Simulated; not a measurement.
# CHGaP (doublet): correlated methods under varied settings, part 2 of 2

Gaussian basis; the settings change from run to run.

## (9) BCCD on UHF/6-31G

File in.yaml:

```yaml
crystal:
  periodic: [false, false, false]
  atoms:
    - {symbol: Ga, position_ang: [0.000001, -0.343840, 1.074099]}
    - {symbol: C, position_ang: [0.000008, -0.097288, -0.797987]}
    - {symbol: P, position_ang: [-0.000001, -0.300567, -2.483454]}
    - {symbol: H, position_ang: [-0.000008, 0.741696, 2.207342]}
basis:
  gaussian: {orbitals: 6-31G}
magnetization: {spin_polarized: true, initial_magnetization: 1}
correlation: {method: bccd, electrons: outside_noble_gas}
```

The run is started by

```console
$ dft run in.yaml --threads 1 --pin off --events-out ev --progress --plain --max-ram 2393MiB
```

The log of the run:

```text
Functional definition: HF
  name "HF"
  cite "Fock, Z. Phys. 61, 126 (1930) doi:10.1007/BF01340294"
  parent pbe
  exchange = exact_x
  correlation = 0
550 factors; integrals over basis functions are off by at most 6.5e-4 eV
mean field evaluation 1: about -62637.2835 eV, gradient 1.2e1 eV
mean field evaluation 2: about -62637.3568 eV, gradient 1.2e1 eV
mean field evaluation 4: about -62638.9189 eV, gradient 3.4e0 eV
mean field evaluation 8: about -62639.2910 eV, gradient 1.0e0 eV
mean field evaluation 16: about -62639.9442 eV, gradient 2.6e-2 eV
mean field evaluation 32: about -62639.9440 eV, gradient 7.9e-2 eV
mean field evaluation 64: about -62639.1964 eV, gradient 6.9e-1 eV
mean field evaluation 96: about -62639.3012 eV, gradient 8.0e-2 eV
mean field evaluation 128: about -62639.2934 eV, gradient 1.4e-1 eV
mean field evaluation 160: about -62639.9420 eV, gradient 4.3e-1 eV
mean field evaluation 192: about -62639.2888 eV, gradient 2.8e-1 eV
mean field evaluation 224: about -62638.2048 eV, gradient 1.5e0 eV
mean field evaluation 256: about -62637.1948 eV, gradient 7.2e-1 eV
mean field evaluation 288: about -62636.7777 eV, gradient 1.4e-1 eV
mean field evaluation 320: about -62636.5015 eV, gradient 2.8e-3 eV
mean field evaluation 352: about -62638.4669 eV, gradient 2.0e-1 eV
mean field evaluation 384: about -62637.4572 eV, gradient 1.3e-3 eV
mean field evaluation 416: about -62639.2080 eV, gradient 1.0e0 eV
mean field evaluation 448: about -62639.3019 eV, gradient 9.0e-2 eV
mean field evaluation 480: about -62637.9964 eV, gradient 8.1e-2 eV
mean field evaluation 512: about -62639.0172 eV, gradient 2.4e-1 eV
mean field evaluation 544: about -62639.0497 eV, gradient 2.4e-1 eV
mean field evaluation 576: about -62637.4422 eV, gradient 3.6e-1 eV
mean field evaluation 608: about -62637.4072 eV, gradient 8.8e-1 eV
mean field evaluation 640: about -62637.5630 eV, gradient 6.0e-1 eV
mean field evaluation 672: about -62637.3540 eV, gradient 3.6e-1 eV
mean field -62639.94427564 eV, -2301.9754932506 hartree, gradient 2.7e-6 eV, S^2 1.793191; 16 other end points of the search recorded, 0 dependent functions left out
determinant -62639.94427564 eV, -2301.9754932506 hartree, with singles and doubles -62644.94438389 eV, -2302.1592438394 hartree
determinant -62639.68004534 eV, -2301.9657829662 hartree, with singles and doubles -62644.89654208 eV, -2302.1574856855 hartree
determinant -62638.46905261 eV, -2301.9212798040 hartree, with singles and doubles -62643.61182267 eV, -2302.1102731179 hartree
determinant -62637.99694236 eV, -2301.9039300724 hartree, with singles and doubles -62642.67010557 eV, -2302.0756656529 hartree
determinant -62637.94789126 eV, -2301.9021274778 hartree, with singles and doubles -62645.24718445 eV, -2302.1703715550 hartree
determinant -62637.82854215 eV, -2301.8977414790 hartree, with singles and doubles -62643.65632939 eV, -2302.1119087099 hartree
determinant -62637.45722612 eV, -2301.8840958663 hartree, with singles and doubles -62642.15253616 eV, -2302.0566453279 hartree
determinant -62636.78033144 eV, -2301.8592204457 hartree, with singles and doubles -62641.47966926 eV, -2302.0319179253 hartree
determinant -62636.50154613 eV, -2301.8489752746 hartree, with singles and doubles -62641.20807981 eV, -2302.0219371972 hartree
determinant -62639.94427564 eV, -2301.9754932506 hartree, with singles and doubles -62644.98425787 eV, -2302.1607091812 hartree
determinant -62639.68004534 eV, -2301.9657829662 hartree, with singles and doubles -62644.93603756 eV, -2302.1589371176 hartree
determinant -62638.46905261 eV, -2301.9212798040 hartree, with singles and doubles -62643.66599770 eV, -2302.1122640135 hartree
determinant -62637.99694236 eV, -2301.9039300724 hartree, with singles and doubles -62642.36328448 eV, -2302.0643901859 hartree
determinant -62637.94789126 eV, -2301.9021274778 hartree, with singles and doubles -62644.91019927 eV, -2302.1579875778 hartree
determinant -62637.82854215 eV, -2301.8977414790 hartree, with singles and doubles -62643.68272898 eV, -2302.1128788768 hartree
determinant -62637.45722612 eV, -2301.8840958663 hartree, with singles and doubles -62642.25212154 eV, -2302.0603050232 hartree
determinant -62636.78033144 eV, -2301.8592204457 hartree, with singles and doubles -62641.69780022 eV, -2302.0399340905 hartree
determinant -62636.50154613 eV, -2301.8489752746 hartree, with singles and doubles -62641.27366975 eV, -2302.0243475829 hartree
20 core orbitals not correlated: weight in the atoms' cores, before any rotation towards them, 0.989 or more for the frozen orbitals, at most 0.011 for the correlated occupied ones
reference -62639.94427564 eV, -2301.9754932506 hartree; 7, 6 occupied and 26, 27 virtual orbitals, 550 factors
second order -3.46492387 eV of doubles, -0.00000000 eV of singles
cycle   1  -4.99448558 eV  change    4.5e-2 eV  update   1.1e-1
cycle   2  -5.08882442 eV  change   -9.4e-2 eV  update   3.3e-2
cycle   3  -5.03459320 eV  change    5.4e-2 eV  update   2.4e-2
cycle   4  -5.01090688 eV  change    2.4e-2 eV  update   1.7e-2
cycle   5  -4.99555935 eV  change    1.5e-2 eV  update   1.2e-2
cycle   6  -4.98666993 eV  change    8.9e-3 eV  update   7.2e-3
cycle   7  -4.98841529 eV  change   -1.7e-3 eV  update   3.6e-3
cycle   8  -4.99095749 eV  change   -2.5e-3 eV  update   1.8e-3
cycle   9  -4.99190745 eV  change   -9.5e-4 eV  update   8.2e-4
cycle  10  -4.99255398 eV  change   -6.5e-4 eV  update   4.3e-4
cycle  11  -4.99230358 eV  change    2.5e-4 eV  update   2.4e-4
cycle  12  -4.99215109 eV  change    1.5e-4 eV  update   1.4e-4
cycle  13  -4.99202603 eV  change    1.3e-4 eV  update   7.4e-5
cycle  14  -4.99199268 eV  change    3.3e-5 eV  update   3.8e-5
cycle  15  -4.99198828 eV  change    4.4e-6 eV  update   2.3e-5
cycle  16  -4.99197882 eV  change    9.5e-6 eV  update   1.3e-5
cycle  17  -4.99197854 eV  change    2.8e-7 eV  update   6.9e-6
cycle  18  -4.99197965 eV  change   -1.1e-6 eV  update   3.8e-6
cycle  19  -4.99197971 eV  change   -5.6e-8 eV  update   2.6e-6
cycle  20  -4.99198064 eV  change   -9.3e-7 eV  update   1.8e-6
WARN: the results are in doubt because among natural orbitals full CI differs from the method by -0.081 eV
Total energy: -62644.93625628 eV, -2302.1589451553 hartree
In doubt: among natural orbitals full CI differs from the method by -0.081 eV
```

Run time: 31 s. Hardware: 1 thread of Arm Neoverse V2, shared host.

From the report: ⟨S²⟩ of the determinant 1.793 (pure doublet: 0.75); correlation -4.9920 eV; largest double amplitude 0.10. The determinant is far from a pure spin state, so its energy mixes those of several spin states (harmless only where they are near-degenerate, as at dissociation). Mind the lines of doubt at the end of the log.

## (10) CCSD(T) on UHF/6-31G

Changes to in.yaml since step 9:

```diff
@@ -10,2 +10,2 @@
 magnetization: {spin_polarized: true, initial_magnetization: 1}
-correlation: {method: bccd, electrons: outside_noble_gas}
+correlation: {method: ccsd_t, electrons: outside_noble_gas}
```

Same command.

The log of the run:

```text
Functional definition: HF
  name "HF"
  cite "Fock, Z. Phys. 61, 126 (1930) doi:10.1007/BF01340294"
  parent pbe
  exchange = exact_x
  correlation = 0
550 factors; integrals over basis functions are off by at most 6.5e-4 eV
mean field evaluation 1: about -62637.2835 eV, gradient 1.2e1 eV
mean field evaluation 2: about -62637.3568 eV, gradient 1.2e1 eV
mean field evaluation 4: about -62638.9189 eV, gradient 3.4e0 eV
mean field evaluation 8: about -62639.2910 eV, gradient 1.0e0 eV
mean field evaluation 16: about -62639.9442 eV, gradient 2.6e-2 eV
mean field evaluation 32: about -62639.9440 eV, gradient 7.9e-2 eV
mean field evaluation 64: about -62639.1964 eV, gradient 6.9e-1 eV
mean field evaluation 96: about -62639.3012 eV, gradient 8.0e-2 eV
mean field evaluation 128: about -62639.2934 eV, gradient 1.4e-1 eV
mean field evaluation 160: about -62639.9420 eV, gradient 4.3e-1 eV
mean field evaluation 192: about -62639.2888 eV, gradient 2.8e-1 eV
mean field evaluation 224: about -62638.2048 eV, gradient 1.5e0 eV
mean field evaluation 256: about -62637.1948 eV, gradient 7.2e-1 eV
mean field evaluation 288: about -62636.7777 eV, gradient 1.4e-1 eV
mean field evaluation 320: about -62636.5015 eV, gradient 2.8e-3 eV
mean field evaluation 352: about -62638.4669 eV, gradient 2.0e-1 eV
mean field evaluation 384: about -62637.4572 eV, gradient 1.3e-3 eV
mean field evaluation 416: about -62639.2080 eV, gradient 1.0e0 eV
mean field evaluation 448: about -62639.3019 eV, gradient 9.0e-2 eV
mean field evaluation 480: about -62637.9964 eV, gradient 8.1e-2 eV
mean field evaluation 512: about -62639.0172 eV, gradient 2.4e-1 eV
mean field evaluation 544: about -62639.0497 eV, gradient 2.4e-1 eV
mean field evaluation 576: about -62637.4422 eV, gradient 3.6e-1 eV
mean field evaluation 608: about -62637.4072 eV, gradient 8.8e-1 eV
mean field evaluation 640: about -62637.5630 eV, gradient 6.0e-1 eV
mean field evaluation 672: about -62637.3540 eV, gradient 3.6e-1 eV
mean field -62639.94427564 eV, -2301.9754932506 hartree, gradient 2.7e-6 eV, S^2 1.793191; 16 other end points of the search recorded, 0 dependent functions left out
determinant -62639.94427564 eV, -2301.9754932506 hartree, with singles and doubles -62644.94438389 eV, -2302.1592438394 hartree
determinant -62639.68004534 eV, -2301.9657829662 hartree, with singles and doubles -62644.89654208 eV, -2302.1574856855 hartree
determinant -62638.46905261 eV, -2301.9212798040 hartree, with singles and doubles -62643.61182267 eV, -2302.1102731179 hartree
determinant -62637.99694236 eV, -2301.9039300724 hartree, with singles and doubles -62642.67010557 eV, -2302.0756656529 hartree
determinant -62637.94789126 eV, -2301.9021274778 hartree, with singles and doubles -62645.24718445 eV, -2302.1703715550 hartree
determinant -62637.82854215 eV, -2301.8977414790 hartree, with singles and doubles -62643.65632939 eV, -2302.1119087099 hartree
determinant -62637.45722612 eV, -2301.8840958663 hartree, with singles and doubles -62642.15253616 eV, -2302.0566453279 hartree
determinant -62636.78033144 eV, -2301.8592204457 hartree, with singles and doubles -62641.47966926 eV, -2302.0319179253 hartree
determinant -62636.50154613 eV, -2301.8489752746 hartree, with singles and doubles -62641.20807981 eV, -2302.0219371972 hartree
determinant -62639.94427564 eV, -2301.9754932506 hartree, with singles and doubles -62644.98425787 eV, -2302.1607091812 hartree
determinant -62639.68004534 eV, -2301.9657829662 hartree, with singles and doubles -62644.93603756 eV, -2302.1589371176 hartree
determinant -62638.46905261 eV, -2301.9212798040 hartree, with singles and doubles -62643.66599770 eV, -2302.1122640135 hartree
determinant -62637.99694236 eV, -2301.9039300724 hartree, with singles and doubles -62642.36328448 eV, -2302.0643901859 hartree
determinant -62637.94789126 eV, -2301.9021274778 hartree, with singles and doubles -62644.91019927 eV, -2302.1579875778 hartree
determinant -62637.82854215 eV, -2301.8977414790 hartree, with singles and doubles -62643.68272898 eV, -2302.1128788768 hartree
determinant -62637.45722612 eV, -2301.8840958663 hartree, with singles and doubles -62642.25212154 eV, -2302.0603050232 hartree
determinant -62636.78033144 eV, -2301.8592204457 hartree, with singles and doubles -62641.69780022 eV, -2302.0399340905 hartree
determinant -62636.50154613 eV, -2301.8489752746 hartree, with singles and doubles -62641.27366975 eV, -2302.0243475829 hartree
20 core orbitals not correlated: weight in the atoms' cores, before any rotation towards them, 0.989 or more for the frozen orbitals, at most 0.011 for the correlated occupied ones
reference -62639.94427564 eV, -2301.9754932506 hartree; 7, 6 occupied and 26, 27 virtual orbitals, 550 factors
second order -3.46492387 eV of doubles, -0.00000000 eV of singles
cycle   1  -5.03997851 eV  change    3.7e-6 eV  update   4.5e-6
cycle   2  -5.03996665 eV  change    1.2e-5 eV  update   3.6e-6
cycle   3  -5.03995835 eV  change    8.3e-6 eV  update   2.1e-6
perturbative correction -0.21697414 eV, -0.0079736527 hartree
Total energy: -62645.20120814 eV, -2302.1686819567 hartree
```

It took 31 s on 1 thread of Arm Neoverse V2, shared host.

From the report: ⟨S²⟩ of the determinant 1.793 (pure doublet: 0.75); correlation -5.2569 eV; T1 0.106; largest double amplitude 0.13. The determinant is far from a pure spin state, so its energy mixes those of several spin states (harmless only where they are near-degenerate, as at dissociation).

## (11) All runs side by side

 † marks a result that the program doubts.

```
                                                                    level         correlated  functions  energy (eV)    time
                                                       MP2 on UHF/cc-pVDZ            valence         64  -62656.2869   7.5 s
                                       CCSD(T)/cc-pVDZ (on PBE0 orbitals)  outside noble gas         64  -62657.8099    15 s
                                        BCCD(T)/cc-pVDZ (on PBE orbitals)  outside noble gas         64  -62657.5918     7 s
                                                    BCCD on UHF/cc-pVDZ †  outside noble gas         64  -62657.4475    12 s
NEVPT4(SD)(1,2)/STO-3G (lowest root of an average, beside a point charge)            valence         33  -61930.1406  0.99 s
                                                               HF/cc-pVDZ                            64  -62649.4910   8.5 s
                                                              HF/def2-SVP                            69  -62639.7639     6 s
                                                      BCCD on UHF/6-31G †  outside noble gas         53  -62644.9363    31 s
                                                     CCSD(T) on UHF/6-31G  outside noble gas         53  -62645.2012    31 s
```

## (12) Outcome

The summary covers parts 1 to 2.

```
quantity                                                                              value
    runs                                                                                  9
quickest  NEVPT4(SD)(1,2)/STO-3G (lowest root of an average, beside a point charge), 0.99 s
 slowest                                                          BCCD on UHF/6-31G †, 31 s
```

In words: Total energies in different bases, with other cores or another treatment of relativity can't be set against each other. BCCD on UHF/6-31G † took 31 times as long as NEVPT4(SD)(1,2)/STO-3G (lowest root of an average, beside a point charge); the jobs differ in more than the method.
